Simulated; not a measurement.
# Ge: relaxation and properties, part 2 of 4

Aim: for Ge, find the equilibrium cell, see whether it has a gap, which orbitals make up the states near it and how charge is shared, get the carriers' masses and measure the bulk modulus from energies at several volumes.

DFT r2SCAN, scalar-relativistic, plane waves, PAW. Earlier steps stand in the parts before.

### Step 3. The relaxation

File input.yaml:

```yaml
crystal:
  lattice:
    - [4.0031158814, 0.0, 0.0]
    - [-2.0015579407, 3.4668000476, 0.0]
    - [0.0, 0.0, 13.15670686]
  atoms:
    - { symbol: Ge, position: [0.0, 0.0, 0.40685116] }
    - { symbol: Ge, position: [0.0, 0.0, 0.59314884] }
    - { symbol: Ge, position: [0.0, 0.0, 0.90685116] }
    - { symbol: Ge, position: [0.0, 0.0, 0.09314884] }
    - { symbol: Ge, position: [0.33333333, 0.66666667, 0.34405843] }
    - { symbol: Ge, position: [0.66666667, 0.33333333, 0.65594157] }
    - { symbol: Ge, position: [0.66666667, 0.33333333, 0.84405843] }
    - { symbol: Ge, position: [0.33333333, 0.66666667, 0.15594157] }
basis:
  ecutwfc: 500
kpoints:
  mp_grid: { grid: [12, 12, 4] }
hamiltonian:
  xc: r2scan
scf:
  occupations: { method: gaussian, width: 0.01 }
output:
  forces: true
  stress: true
  eigenvalues: true
  write_density: true
  write_potential: true
  elf: true
  volumetric_format: npy
relax:
  adjacent_minimum: "off"
  f_tol: 0.005
  max_steps: 80
  cell: { stress_tol: 0.05 }
```

Run with:

```bash
dft run input.yaml --threads 2 --pin off --max-ram 5120MiB --backend cpu --events-out ev --progress --plain --runs-dir out
```

The log of the run:

```text
Warning: RAYON_NUM_THREADS=2 ignored (pool sized by the plan → 2); use --threads N
Engine: dft, x86_64-unknown-linux-gnu
Pseudopotentials: kind: paw
Pseudopotential: Ge, paw, valence charge 14, recommended cutoff 500 eV (meta_gga), Ge.paw
Functional definition: r2SCAN
  parameter k0 = 0.174
  parameter k1 = 0.065
  parameter a1 = 4.9479
  exchange = r2scan_x(k0 = k0, k1 = k1, a1 = a1)
  correlation = r2scan_c
Crystal: 8 atoms, lattice volume = 182.589 Å³
Basis set: ecut = 500 eV, 4673 PW (Γ), exchange–correlation on 120×120×384 points (64 copies of the dense FFT grid, shifted against one another)
Bands: 68, of which v1, the nominal top of the filled ones, is band 56 counted from 1 (55 counted from 0)
Symmetry: 24 space group operations
Space group: P63/mmc (ITA 194), of the structure as read, at distance tolerance 5.7e-5 Å
k-points: 57 of 576
Non-local potential: Ge, projectors of the file, l = 0: 2, l = 1: 2, l = 2: 3, l = 3: 1
PAW form: soft (Blöchl's): semilocal exchange-correlation on the pseudo side does not see the compensation charge
PAW frozen core: Ge, regenerated for the run's functional (the file was generated under x = pbe(κ = 0.804, μ = 0.2195149727645171), c = pbe(β = 0.06672455060314922))
PAW one-centre angular grid: Ge, 590 points (default); XC on 160 Gauss nodes
Initial density: superposition of atomic densities (neutral atoms: chi_scale 0, normalization atom), corrected by the library's trained network
Initial wavefunctions: pseudopotential atomic-orbital guess
Functional: x = r2scan, c = r2scan; τ floored in thin density (d = 2e-4 eV/Å³)
SCF iter   1: F=—  HF=-34423.155518 eV  |F-HF|=—  |Δ(HF+E_count)|=         —  Δρ=6.57e-3  dr2=2.62e-2  dr2_τ=1.76e-2  ethr=1.77e-3  ⟨swp⟩=6.5  Hψ=13621  notcnv=0  defer=26
preconditioner: auto → Resta (q_TF=auto, 2.515 Å⁻¹)  ε∞=2.5  [insulator: Δε(μ)=0.245 eV  Ē_g=23.530 eV  σ=0.010 eV  W_gap=1.00  n_scr=52 (ndim 8)  ℏωp=29.1 eV  f_vac=0.076  D(μ)=0.00/eV (n_scr^D=0)  ε∞_Penn≈2.5]
SCF iter   2: F=—  HF=-34423.191828 eV  |F-HF|=—  |Δ(HF+E_count)|=   3.63e-2  Δρ=1.52e-3  dr2=1.87e-3  dr2_τ=1.07e-4  ethr=2.34e-5  ⟨swp⟩=3.0  Hψ=8387  notcnv=0  defer=332
SCF iter   3: F=—  HF=-34423.191781 eV  |F-HF|=—  |Δ(HF+E_count)|=   4.73e-5  Δρ=1.14e-3  dr2=8.11e-4  dr2_τ=8.92e-6  ethr=1.67e-6  ⟨swp⟩=2.0  Hψ=7073  notcnv=0  defer=332
SCF iter   4: F=—  HF=-34423.191940 eV  |F-HF|=—  |Δ(HF+E_count)|=   1.59e-4  Δρ=5.42e-5  dr2=5.34e-6  dr2_τ=2.39e-7  ethr=7.24e-7  ⟨swp⟩=2.1  Hψ=4839  notcnv=0  defer=332
SCF iter   5: F=—  HF=-34423.192020 eV  |F-HF|=—  |Δ(HF+E_count)|=   8.03e-5  Δρ=1.81e-5  dr2=6.31e-7  dr2_τ=1.01e-8  ethr=4.77e-9  ⟨swp⟩=2.0  Hψ=6736  notcnv=0  defer=332
SCF iter   6: F=-34423.192021 eV  HF=-34423.192021 eV  |F-HF|=5.57e-8  |Δ(HF+E_count)|=   3.07e-7  Δρ=6.39e-6  dr2=8.44e-8  dr2_τ=1.35e-9  ethr=8.93e-11  ⟨swp⟩=13.6  Hψ=30520  notcnv=0
SCF 1 converged in 6 iterations: F = -34423.192021 eV  dr2 = 8.44e-8
relax step   1: F+E_penalty+E_count = -34423.19202066 eV  Δ(F+E_penalty+E_count) = +0.000e0 eV  max|allowed force component| = 1.102e-2 eV/Å  Δτ_max = 0.0000 Å  P = -0.011 GPa  Ω = 182.589 Å³  (6 SCF iters, dr2 threshold 1.00e-7 eV, accepted)
Crystal: 8 atoms, lattice volume = 182.567 Å³
Initial density: handed on by an earlier stage of this run
Initial wavefunctions: those handed on with the density
iter 1 solved again at ethr=9.00e-9 eV; its pass at ethr=3.10e-3 eV (dr2=1.01e-5 eV) is discarded
SCF iter   1: F=—  HF=-34423.191888 eV  |F-HF|=—  |Δ(HF+E_count)|=         —  Δρ=1.00e-4  dr2=1.05e-5  dr2_τ=2.99e-5  ethr=9.00e-9  ⟨swp⟩=2.8  Hψ=15147  notcnv=0
preconditioner: auto → Resta (q_TF=auto, 2.515 Å⁻¹)  ε∞=2.5  [insulator: Δε(μ)=0.266 eV  Ē_g=23.387 eV  σ=0.010 eV  W_gap=1.00  n_scr=52 (ndim 8)  ℏωp=29.1 eV  f_vac=0.074  D(μ)=0.00/eV (n_scr^D=0)  ε∞_Penn≈2.5]
SCF iter   2: F=—  HF=-34423.191941 eV  |F-HF|=—  |Δ(HF+E_count)|=   5.28e-5  Δρ=5.92e-5  dr2=3.59e-6  dr2_τ=1.80e-8  ethr=9.00e-9  ⟨swp⟩=2.9  Hψ=7211  notcnv=0
SCF iter   3: F=—  HF=-34423.192028 eV  |F-HF|=—  |Δ(HF+E_count)|=   8.72e-5  Δρ=1.05e-5  dr2=2.35e-7  dr2_τ=4.17e-9  ethr=3.20e-9  ⟨swp⟩=2.0  Hψ=4765  notcnv=0
SCF iter   4: F=—  HF=-34423.192028 eV  |F-HF|=—  |Δ(HF+E_count)|=   4.98e-9  Δρ=3.77e-6  dr2=3.09e-8  dr2_τ=1.73e-10  ethr=2.10e-10  ⟨swp⟩=2.8  Hψ=6915  notcnv=0
SCF iter   5: F=—  HF=-34423.192028 eV  |F-HF|=—  |Δ(HF+E_count)|=   3.97e-9  Δρ=1.77e-6  dr2=7.86e-9  dr2_τ=3.12e-11  ethr=6.77e-12  ⟨swp⟩=7.6  Hψ=20911  notcnv=0
SCF iter   6: F=-34423.192028 eV  HF=-34423.192028 eV  |F-HF|=5.89e-10  |Δ(HF+E_count)|=  2.40e-10  Δρ=4.75e-7  dr2=4.67e-10  dr2_τ=8.98e-12  ethr=6.77e-12  ⟨swp⟩=6.3  Hψ=17815  notcnv=0
SCF 2 converged in 6 iterations: F = -34423.192028 eV  dr2 = 4.67e-10
relax step   2: F+E_penalty+E_count = -34423.19202838 eV  Δ(F+E_penalty+E_count) = -7.717e-6 eV  max|allowed force component| = 5.354e-3 eV/Å  Δτ_max = 0.0012 Å  P = -0.001 GPa  Ω = 182.567 Å³  energy of the carried Pulay correction = +6.994e-6 eV  (6 SCF iters, dr2 threshold 7.59e-9 eV, accepted)
Crystal: 8 atoms, lattice volume = 182.563 Å³
iter 1 solved again at ethr=2.21e-9 eV; its pass at ethr=3.10e-3 eV (dr2=2.48e-6 eV) is discarded
SCF iter   1: F=—  HF=-34423.192038 eV  |F-HF|=—  |Δ(HF+E_count)|=         —  Δρ=4.88e-5  dr2=2.67e-6  dr2_τ=6.69e-6  ethr=2.21e-9  ⟨swp⟩=3.1  Hψ=15455  notcnv=0
preconditioner: auto → Resta (q_TF=auto, 2.515 Å⁻¹)  ε∞=2.5  [insulator: Δε(μ)=0.275 eV  Ē_g=23.387 eV  σ=0.010 eV  W_gap=1.00  n_scr=52 (ndim 8)  ℏωp=29.1 eV  f_vac=0.074  D(μ)=0.00/eV (n_scr^D=0)  ε∞_Penn≈2.5]
SCF iter   2: F=—  HF=-34423.192052 eV  |F-HF|=—  |Δ(HF+E_count)|=   1.34e-5  Δρ=2.89e-5  dr2=9.91e-7  dr2_τ=3.55e-9  ethr=2.21e-9  ⟨swp⟩=2.6  Hψ=6537  notcnv=0
SCF iter   3: F=—  HF=-34423.192052 eV  |F-HF|=—  |Δ(HF+E_count)|=   9.47e-8  Δρ=4.25e-6  dr2=3.11e-8  dr2_τ=1.08e-9  ethr=8.85e-10  ⟨swp⟩=2.0  Hψ=4777  notcnv=0
SCF iter   4: F=—  HF=-34423.192052 eV  |F-HF|=—  |Δ(HF+E_count)|=  5.09e-10  Δρ=1.92e-6  dr2=8.35e-9  dr2_τ=2.86e-11  ethr=2.78e-11  ⟨swp⟩=2.8  Hψ=7158  notcnv=0
SCF iter   5: F=-34423.192052 eV  HF=-34423.192052 eV  |F-HF|=1.53e-9  |Δ(HF+E_count)|=  3.64e-11  Δρ=7.32e-7  dr2=1.43e-9  dr2_τ=6.65e-12  ethr=1.60e-12  ⟨swp⟩=5.1  Hψ=20197  notcnv=0
SCF 3 converged in 5 iterations: F = -34423.192052 eV  dr2 = 1.43e-9
relax step   3: F+E_penalty+E_count = -34423.19205154 eV  Δ(F+E_penalty+E_count) = -2.317e-5 eV  max|allowed force component| = 5.225e-4 eV/Å  Δτ_max = 0.0005 Å  P = -0.000 GPa  Ω = 182.563 Å³  energy of the carried Pulay correction = +8.012e-6 eV  (5 SCF iters, dr2 threshold 1.79e-9 eV, accepted)
Initial wavefunctions: pseudopotential atomic-orbital guess (no wavefunctions were taken with the density)
iter 1 solved again at ethr=2.58e-7 eV; its pass at ethr=3.10e-3 eV (dr2=2.89e-4 eV) is discarded
SCF iter   1: F=—  HF=-34423.191953 eV  |F-HF|=—  |Δ(HF+E_count)|=         —  Δρ=1.48e-6  dr2=2.42e-9  dr2_τ=2.58e-10  ethr=2.58e-7  ⟨swp⟩=3.4  Hψ=22625  notcnv=0
eigensolver tolerance schedule: the retry pair's looser diagonalisation over-reported the residual by 119722.37 of it (diagonalisation noise at an unbounded share of the residual, at the tolerance the schedule requests for it); recorded, not acted on — ethr = c·dr2/N_el stays at c = 1.0e-1
preconditioner: auto → Resta (q_TF=auto, 2.515 Å⁻¹)  ε∞=2.5  [insulator: Δε(μ)=0.273 eV  Ē_g=23.387 eV  σ=0.010 eV  W_gap=1.00  n_scr=52 (ndim 8)  ℏωp=29.1 eV  f_vac=0.074  D(μ)=0.00/eV (n_scr^D=0)  ε∞_Penn≈2.5]
SCF iter   2: F=—  HF=-34423.192042 eV  |F-HF|=—  |Δ(HF+E_count)|=   8.88e-5  Δρ=9.40e-7  dr2=8.54e-10  dr2_τ=3.73e-11  ethr=2.16e-12  ⟨swp⟩=3.0  Hψ=10262  notcnv=0
SCF iter   3: F=—  HF=-34423.192042 eV  |F-HF|=—  |Δ(HF+E_count)|=  9.17e-10  Δρ=5.04e-7  dr2=3.19e-10  dr2_τ=5.62e-12  ethr=1.00e-12  ⟨swp⟩=2.0  Hψ=6156  notcnv=0
SCF iter   4: F=—  HF=-34423.192042 eV  |F-HF|=—  |Δ(HF+E_count)|=  8.73e-11  Δρ=2.10e-7  dr2=5.18e-11  dr2_τ=1.46e-12  ethr=1.00e-12  ⟨swp⟩=4.9  Hψ=18176  notcnv=0
SCF iter   5: F=-34423.192042 eV  HF=-34423.192042 eV  |F-HF|=1.46e-11  |Δ(HF+E_count)|=  4.37e-11  Δρ=4.85e-8  dr2=5.62e-12  dr2_τ=2.53e-14  ethr=1.00e-12  ⟨swp⟩=5.0  Hψ=15716  notcnv=0
SCF 4 converged in 5 iterations: F = -34423.192042 eV  dr2 = 5.62e-12
relax step   4: F+E_penalty+E_count = -34423.19204169 eV  Δ(F+E_penalty+E_count) = +9.851e-6 eV  max|allowed force component| = 5.186e-4 eV/Å  Δτ_max = 0.0000 Å  P = -0.000 GPa  Ω = 182.563 Å³  stress off target by 1.34e-3 GPa  SCF on the basis re-selected at this cell (its energy is not comparable with the rows above)  (5 SCF iters)
basis re-selected at this cell: Δ(F+E_penalty+E_count) = +9.851e-6 eV, ΔP = -0.000 GPa vs the last step (what re-selecting the basis moved, of the pressure what is left beyond the Pulay correction that the steps carried, after the strain that the cell walked since its last selection, with what the two solves' SCF thresholds leave and, on support functions, any second-order correction that the steps lacked; it is no measure of the basis error at this ecutwfc). This SCF's stress stands 1.34e-3 GPa from its target on what of the cell is left free (relax.cell.stress_tol is 5.00e-2 GPa) and its largest allowed force component is 5.19e-4 eV/Å (relax.f_tol is 5.00e-3 eV/Å): within both
SCF converged after 5 iterations
Free energy (F): -34423.192042 eV
Harris-Foulkes:  -34423.192042 eV  (|F-HF|=1.46e-11)
Internal energy: -34423.192042 eV  (E = F + TS)
E sigma→0 (E₀):  -34423.192042 eV
Fermi energy:    8.493137 eV
--- Per-component energies (eV) ---
  E_band       = -1281.421094
  E_kinetic    = 887.912792
  E_local      = -19837.088473  (includes V_loc(G=0)·N_el)
  E_nonlocal   = 3360.017180
  E_hartree    = 8712.878560
  E_xc         = -552.737143
  E_vxc        = -543.148783  (∫ρ·V_xc dr)
  E_paw        = -16273.143460  (= ΣΔE_a)
  E_vpaw       = -2605.373075  (= ΣTr[D̂ρ^β])
  E_aug_tail   = 0.000145  (compensation charges beyond the density's cutoff)
  E_vtau       = 30.501895  (kinetic-family band-sum trace: ∫τ·v_τ [+ j·A + Jᵃ·Aᵃ] dr)
  E_ewald      = -10712.345516
  E_core_change = -8.686126  (= ΣΔE_core)
  E_smearing   = -0.000000  (= −TS)
  E_closure    = -0.000000  (closes the sum)
  Σ components = -34423.192042   (vs F -34423.192042, Δ=0.00e0)
--- Forces (eV/Å), atoms counted from 1 ---
  atom   1  Ge    -0.00000000    -0.00000000    -0.00043298
  atom   2  Ge     0.00000000     0.00000000     0.00043298
  atom   3  Ge    -0.00000000     0.00000000    -0.00043298
  atom   4  Ge    -0.00000000    -0.00000000     0.00043298
  atom   5  Ge    -0.00000000     0.00000000    -0.00051859
  atom   6  Ge     0.00000000    -0.00000000     0.00051859
  atom   7  Ge    -0.00000000    -0.00000000    -0.00051859
  atom   8  Ge     0.00000000     0.00000000     0.00051859
  max |Σ_I F_I| component: 4.63e-17 eV/Å
--- Stress (GPa, compression-positive) ---
        0.000495       0.000000       0.000000
        0.000000       0.000495       0.000000
        0.000000       0.000000      -0.001340
  P = ⅓ Tr σ = -0.0001 GPa (-0.001 kbar)
--- Band table (eV; the first three rows and the last of 57) ---
  k-point 0: bands = ["-17.1677", "-17.1677", "-17.1583", "-17.1583", "-17.1535", "-17.1535", "-17.1389", "-17.1350", "-17.1350", "-17.1346", "-17.1182", "-17.1152", "-17.1008", "-17.1008", "-17.0743", "-17.0743", "-17.0697", "-17.0697", "-17.0516", "-17.0516", "-16.9154", "-16.9154", "-16.9054", "-16.9042", "-16.9042", "-16.9001", "-16.9001", "-16.8967", "-16.8966", "-16.8867", "-16.8833", "-16.8833", "-16.8630", "-16.8630", "-16.8483", "-16.8483", "-16.8450", "-16.8450", "-16.8366", "-16.8366", "-4.9719", "-4.2166", "-4.1882", "-2.8150", "0.4494", "3.3985", "3.4547", "6.7850", "6.7850", "7.3510", "7.3510", "7.4312", "7.4312", "8.2052", "8.3563", "8.3563", "8.6297", "8.6925", "9.1087", "9.4343", "10.8809", "10.8809", "11.1001", "11.7533", "11.7533", "12.3025", "12.3025", "12.6999"]
  k-point 1: bands = ["-17.1669", "-17.1669", "-17.1613", "-17.1613", "-17.1496", "-17.1496", "-17.1384", "-17.1376", "-17.1376", "-17.1353", "-17.1177", "-17.1156", "-17.0975", "-17.0975", "-17.0812", "-17.0812", "-17.0637", "-17.0637", "-17.0531", "-17.0531", "-16.9143", "-16.9143", "-16.9075", "-16.9075", "-16.9047", "-16.9001", "-16.8963", "-16.8963", "-16.8929", "-16.8875", "-16.8857", "-16.8857", "-16.8609", "-16.8609", "-16.8515", "-16.8515", "-16.8423", "-16.8423", "-16.8373", "-16.8373", "-4.9223", "-4.5322", "-3.8016", "-2.9827", "0.7182", "2.3381", "4.6206", "6.8251", "6.8251", "7.1338", "7.1338", "7.1682", "7.6922", "7.6922", "8.2523", "8.2523", "8.6651", "8.9653", "9.4792", "9.6002", "11.0005", "11.0005", "11.2402", "11.5976", "11.5976", "12.3883", "12.3883", "12.6524"]
  k-point 2: bands = ["-17.1647", "-17.1647", "-17.1647", "-17.1647", "-17.1434", "-17.1434", "-17.1434", "-17.1434", "-17.1369", "-17.1369", "-17.1166", "-17.1166", "-17.0900", "-17.0900", "-17.0900", "-17.0900", "-17.0574", "-17.0574", "-17.0574", "-17.0574", "-16.9115", "-16.9115", "-16.9115", "-16.9115", "-16.9029", "-16.9029", "-16.8908", "-16.8908", "-16.8908", "-16.8908", "-16.8897", "-16.8897", "-16.8564", "-16.8564", "-16.8564", "-16.8564", "-16.8393", "-16.8393", "-16.8393", "-16.8393", "-4.7746", "-4.7746", "-3.3668", "-3.3668", "1.4045", "1.4045", "5.8828", "5.8828", "6.9434", "6.9434", "6.9434", "6.9434", "7.9986", "7.9986", "7.9986", "7.9986", "8.7837", "8.7837", "9.7700", "9.7700", "11.2871", "11.2871", "11.2871", "11.2871", "11.9612", "11.9612", "12.5330", "12.5330"]
  k-point 56: bands = ["-17.1932", "-17.1932", "-17.1846", "-17.1846", "-17.1822", "-17.1822", "-17.1689", "-17.1689", "-17.0823", "-17.0823", "-17.0697", "-17.0697", "-17.0251", "-17.0251", "-17.0129", "-17.0129", "-17.0000", "-17.0000", "-16.9983", "-16.9983", "-16.9903", "-16.9903", "-16.9817", "-16.9817", "-16.9620", "-16.9620", "-16.9427", "-16.9427", "-16.9371", "-16.9371", "-16.9240", "-16.9240", "-16.8265", "-16.8265", "-16.8225", "-16.8225", "-16.8139", "-16.8139", "-16.8056", "-16.8056", "-1.8733", "-1.8733", "-1.8146", "-1.8146", "0.1561", "0.1561", "0.1977", "0.1977", "3.5563", "3.5563", "4.1657", "4.1657", "5.3764", "5.3764", "5.7442", "5.7442", "9.9419", "9.9419", "11.3231", "11.3231", "13.0059", "13.0059", "13.6437", "13.6437", "14.2878", "14.2878", "14.7709", "14.7709"]
--- Relaxed structure (3 steps of the walk, 3 accepted, 1 SCFs on fresh bases) ---
  F+E_penalty+E_count = -34423.19204169 eV   max|allowed force component| = 5.186e-4 eV/Å   (the final SCF, on the basis selected at the relaxed cell)
  cell:  # Å, volume = 182.5635 Å³
    - [4.003455396295445, 0.0, 0.0]
    - [-2.0017276981477226, 3.4670940761097535, 0.0]
    - [0.0, 0.0, 13.152650506807536]
  atoms:
    - { symbol: Ge, position: [-1.3012661696424575e-35, 6.314874376708366e-35, 0.40683651581175695] }
    - { symbol: Ge, position: [-2.738220579806496e-34, -4.767621651418654e-34, 0.5931634841882429] }
    - { symbol: Ge, position: [-2.1934726861727356e-34, -5.201633636072149e-34, 0.9068365158117567] }
    - { symbol: Ge, position: [-5.65237413513003e-35, 7.009293552153961e-35, 0.09316348418824308] }
    - { symbol: Ge, position: [0.33333333333333326, 0.6666666666666665, 0.3441163200305639] }
    - { symbol: Ge, position: [0.6666666666666666, 0.33333333333333326, 0.6558836799694359] }
    - { symbol: Ge, position: [0.6666666666666666, 0.33333333333333326, 0.844116320030564] }
    - { symbol: Ge, position: [0.33333333333333326, 0.6666666666666665, 0.15588367996943606] }
```

Run time: 4.4 min. Hardware: 2 threads of AMD EPYC 7R43 (Zen 3), shared host; peak memory 1.2 GiB.

The steps of the relaxation:

```
step  E - E(step 1) (eV/cell)  largest force component (eV/Å)  pressure (GPa)  volume (Å³)
   1                   0.0000                          0.0110           -0.01       182.59
   2                   0.0000                          0.0054            0.00       182.57
   3                   0.0000                          0.0005            0.00       182.56
   4                   0.0000                          0.0005            0.00       182.56
```

Step 1 is the start. Step 4 repeats the geometry before it on a plane-wave basis chosen anew for that cell, so its energy need not be comparable with the rows above.

|  | before | after | change |
| --- | --- | --- | --- |
| a (Å) | 4.003 | 4.003 | 0.0 % |
| b (Å) | 4.003 | 4.003 | 0.0 % |
| c (Å) | 13.157 | 13.153 | 0.0 % |
| volume (Å³/atom) | 22.82 | 22.82 | 0.0 % |
| shortest distance (Å) | 2.451 | 2.451 | 0.0 % |
| space group (0.01 Å) | P6_3/mmc | P6_3/mmc | same |

The run keeps the 24 symmetry operations of the start, so it could not have lowered the symmetry.

Density in a lattice plane of the grid's cell (edges 4.00 and 13.15 Å, at 0.000 of the third edge), which holds Ge.

Ten even steps from ' ' (0.03 e/Å³) to '@' (46.84 e/Å³):
```
                
@@..          ..
                
                
                
                
                
@@..          ..
                
                
                
@@..          ..
                
                
                
                
                
@@..          ..
                
                
```
Columns run along the first of these edges and rows up along the second, over one cell in 8 and 20 even steps from the bottom left corner. Atoms in the plane (fractional): Ge at (1.00, 0.41), Ge at (1.00, 0.59), Ge at (1.00, 0.91), Ge at (1.00, 0.09).

ELF in the same plane.

Values, 12 rows by 6 columns:
```
0.13 0.28 0.56 0.34 0.56 0.28
0.36 0.51 0.56 0.40 0.56 0.51
0.02 0.04 0.17 0.33 0.17 0.04
0.36 0.51 0.56 0.40 0.56 0.51
0.13 0.28 0.56 0.34 0.56 0.28
0.81 0.68 0.17 0.02 0.17 0.68
0.13 0.28 0.56 0.34 0.56 0.28
0.36 0.51 0.56 0.40 0.56 0.51
0.02 0.04 0.17 0.33 0.17 0.04
0.36 0.51 0.56 0.40 0.56 0.51
0.13 0.28 0.56 0.34 0.56 0.28
0.81 0.68 0.17 0.02 0.17 0.68
```
Columns run along the first of these edges and rows up along the second, over one cell in 6 and 12 even steps from the bottom left corner. Atoms in the plane (fractional): Ge at (1.00, 0.41), Ge at (1.00, 0.59), Ge at (1.00, 0.91), Ge at (1.00, 0.09).

Both are smooth fields of the valence electrons: close to the nuclei they are not physical.

Maxima of ELF outside the ion cores: 0.81 on the Ge–Ge line, 1.2 Å from Ge.

### Step 4. Variant: dr2_threshold 1.0e-08, mixing.algorithm anderson, mixing.beta 0.1

File input.yaml:

```yaml
crystal:
  lattice:
    - [4.0034553963, 0.0, 0.0]
    - [-2.0017276981, 3.4670940761, 0.0]
    - [0.0, 0.0, 13.1526505068]
  atoms:
    - { symbol: Ge, position: [0.0, 0.0, 0.4068365158] }
    - { symbol: Ge, position: [0.0, 0.0, 0.5931634842] }
    - { symbol: Ge, position: [0.0, 0.0, 0.9068365158] }
    - { symbol: Ge, position: [0.0, 0.0, 0.0931634842] }
    - { symbol: Ge, position: [0.3333333333, 0.6666666667, 0.34411632] }
    - { symbol: Ge, position: [0.6666666667, 0.3333333333, 0.65588368] }
    - { symbol: Ge, position: [0.6666666667, 0.3333333333, 0.84411632] }
    - { symbol: Ge, position: [0.3333333333, 0.6666666667, 0.15588368] }
basis:
  ecutwfc: 500
kpoints:
  mp_grid: { grid: [12, 12, 4] }
hamiltonian:
  xc: r2scan
scf:
  occupations: { method: gaussian, width: 0.01 }
  convergence: { dr2_threshold: 1.0e-08 }
  mixing: { algorithm: anderson, beta: 0.1 }
output:
  forces: true
  eigenvalues: true
  stress: true
```

Run with:

```bash
dft run input.yaml --threads 2 --pin off --max-ram 5120MiB --backend cpu --events-out ev --progress --plain --runs-dir out
```

The log of the run, shortened:

```text
Warning: output.stress: scf.convergence.dr2_threshold = 1e-8 eV is looser than the 8e-10 eV advised for a printed stress (1e-10 eV for each atom of the cell: 8). What an SCF threshold leaves in a stress goes as its square root, and in the free energy as the threshold itself, and one [...]
Warning: RAYON_NUM_THREADS=2 ignored (pool sized by the plan → 2); use --threads N
[...]
[... 3 set-up lines as earlier in the session ...]
[...]
Crystal: 8 atoms, lattice volume = 182.563 Å³
[...]
  atom   2  Ge    -0.00000000     0.00000000     0.00043314
  atom   3  Ge    -0.00000000     0.00000000    -0.00043314
  atom   4  Ge     0.00000000    -0.00000000     0.00043314
  atom   5  Ge    -0.00000000     0.00000000    -0.00050052
  atom   6  Ge     0.00000000    -0.00000000     0.00050052
  atom   7  Ge     0.00000000     0.00000000    -0.00050052
  atom   8  Ge    -0.00000000     0.00000000     0.00050052
[...]
--- Stress (GPa, compression-positive) ---
        0.000459       0.000000       0.000000
        0.000000       0.000459       0.000000
        0.000000       0.000000      -0.001313
  P = ⅓ Tr σ = -0.0001 GPa (-0.001 kbar)
--- Band table (eV; the first three rows and the last of 57) ---
[...]
```

Wall time 77 s (2 threads of AMD EPYC 7R43 (Zen 3), shared host); peak memory 1.2 GiB.

```tsv
run	ending	energy change	pressure (GPa)	gap (eV)	force (eV/Å)	cycles	time
step 3	converged	0	0.0	0.27	0.00	-	4.4 min
variant	converged	0.0 meV/atom	0.0	0.27	0.00	12	77 s
```

With the changed convergence setting and mixing the energy agrees within 0.5 meV/atom.

(Part 2 of 4 ends here.)
